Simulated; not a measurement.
# Ionisation energy and size from Mg⁺ to Ar⁺

How do ionisation energy and radius run along this set of elements? Each needs two runs, the species and its ion; the difference of their energies is the Δ-SCF value.

Method: non-relativistic Kohn-Sham, PBEsol, spin-polarised, spherical densities, point nucleus; open shells are filled with parallel spins first. Code: a radial shooting solver on a logarithmic mesh, Libxc functionals.

### 1 What is computed

| Item | Value |
| --- | --- |
| species | Mg⁺, Al⁺, Si⁺, P⁺, S⁺, Cl⁺, Ar⁺ |
| runs | 14, each species and its next ion |

### 2 Mg⁺, [Ne] 3s1

Settings of this run:

```text
Z 12
configuration [Ne] 3s1
relativity non-relativistic
functional pbe_sol,pbe_sol
spin polarised
nucleus point
```

### 3 Mg²⁺, [Ne]

Settings of this run:

```text
Z 12
configuration [Ne]
relativity non-relativistic
functional pbe_sol,pbe_sol
spin polarised
nucleus point
```

### 4 Al⁺, [Ne] 3s2

Settings of this run:

```text
Z 13
configuration [Ne] 3s2
relativity non-relativistic
functional pbe_sol,pbe_sol
spin polarised
nucleus point
```

### 5 Al²⁺, [Ne] 3s1

Settings of this run:

```text
Z 13
configuration [Ne] 3s1
relativity non-relativistic
functional pbe_sol,pbe_sol
spin polarised
nucleus point
```

### 6 Si⁺, [Ne] 3s2 3p1

Settings of this run:

```text
Z 14
configuration [Ne] 3s2 3p1
relativity non-relativistic
functional pbe_sol,pbe_sol
spin polarised
nucleus point
```

### 7 Si²⁺, [Ne] 3s2

Settings of this run:

```text
Z 14
configuration [Ne] 3s2
relativity non-relativistic
functional pbe_sol,pbe_sol
spin polarised
nucleus point
```

### 8 P⁺, [Ne] 3s2 3p2

Settings of this run:

```text
Z 15
configuration [Ne] 3s2 3p2
relativity non-relativistic
functional pbe_sol,pbe_sol
spin polarised
nucleus point
```

### 9 P²⁺, [Ne] 3s2 3p1

Settings of this run:

```text
Z 15
configuration [Ne] 3s2 3p1
relativity non-relativistic
functional pbe_sol,pbe_sol
spin polarised
nucleus point
```

### 10 S⁺, [Ne] 3s2 3p3

Settings of this run:

```text
Z 16
configuration [Ne] 3s2 3p3
relativity non-relativistic
functional pbe_sol,pbe_sol
spin polarised
nucleus point
```

### 11 S²⁺, [Ne] 3s2 3p2

Settings of this run:

```text
Z 16
configuration [Ne] 3s2 3p2
relativity non-relativistic
functional pbe_sol,pbe_sol
spin polarised
nucleus point
```

### 12 Cl⁺, [Ne] 3s2 3p4

Settings of this run:

```text
Z 17
configuration [Ne] 3s2 3p4
relativity non-relativistic
functional pbe_sol,pbe_sol
spin polarised
nucleus point
```

### 13 Cl²⁺, [Ne] 3s2 3p3

Settings of this run:

```text
Z 17
configuration [Ne] 3s2 3p3
relativity non-relativistic
functional pbe_sol,pbe_sol
spin polarised
nucleus point
```

### 14 Ar⁺, [Ne] 3s2 3p5

Settings of this run:

```text
Z 18
configuration [Ne] 3s2 3p5
relativity non-relativistic
functional pbe_sol,pbe_sol
spin polarised
nucleus point
```

### 15 Ar²⁺, [Ne] 3s2 3p4

Settings of this run:

```text
Z 18
configuration [Ne] 3s2 3p4
relativity non-relativistic
functional pbe_sol,pbe_sol
spin polarised
nucleus point
```

Q: Predict the outcome of this session. Wanted: for each run, species; configuration; Δ-SCF; NIST; −ε(HOMO); its level; widest level; its <r>.

**Answer**, as computed:

| species | configuration | Δ-SCF (eV) | NIST (eV) | −ε(HOMO) (eV) | its level | widest level | its <r> (bohr) |
| --- | --- | --- | --- | --- | --- | --- | --- |
| Mg⁺ | [Ne] 3s1 | 15.174 | 15.035 (exp.) | 11.868 | 3s | 3s | 2.77 |
| Al⁺ | [Ne] 3s2 | 18.635 | 18.829 (exp.) | 14.749 | 3s | 3s | 2.38 |
| Si⁺ | [Ne] 3s2 3p1 | 16.246 | 16.346 (exp.) | 12.089 | 3p | 3p | 2.44 |
| P⁺ | [Ne] 3s2 3p2 | 19.831 | 19.769 (semi-emp.) | 14.980 | 3p | 3p | 2.11 |
| S⁺ | [Ne] 3s2 3p3 | 23.319 | 23.338 (exp.) | 17.862 | 3p | 3p | 1.87 |
| Cl⁺ | [Ne] 3s2 3p4 | 23.616 | 23.814 (exp.) | 18.175 | 3p | 3p | 1.73 |
| Ar⁺ | [Ne] 3s2 3p5 | 27.665 | 27.630 (exp.) | 21.528 | 3p | 3p | 1.56 |

Reference values: NIST Atomic Spectra Database (exp. measured, semi-emp. semi-empirical, theory a theoretical value adopted there). By these runs, which need not match the measured order, Ar⁺ holds its electron most tightly (27.665 eV) and Mg⁺ least (15.174 eV); the widest outer orbital is the 3s of Mg⁺. Against the measured or semi-empirical entries the Δ-SCF values err by -0.2 % on average (signed), at worst -1.0 % (Al⁺). Open shells are spherical and high-spin; term and fine-structure splittings are not resolved.

**Sources of the measured values.**

From NIST Atomic Spectra Database: ionisation energy of Mg⁺ 15.0353 eV; ionisation energy of Al⁺ 18.8285 eV; ionisation energy of Si⁺ 16.3458 eV; ionisation energy of S⁺ 23.3379 eV; ionisation energy of Cl⁺ 23.8136 eV; ionisation energy of Ar⁺ 27.6297 eV.

Time and hardware: 14 timed runs behind this needed 0.05 to 0.08 s of wall time each (median 0.08 s), on one thread (processor not recorded).
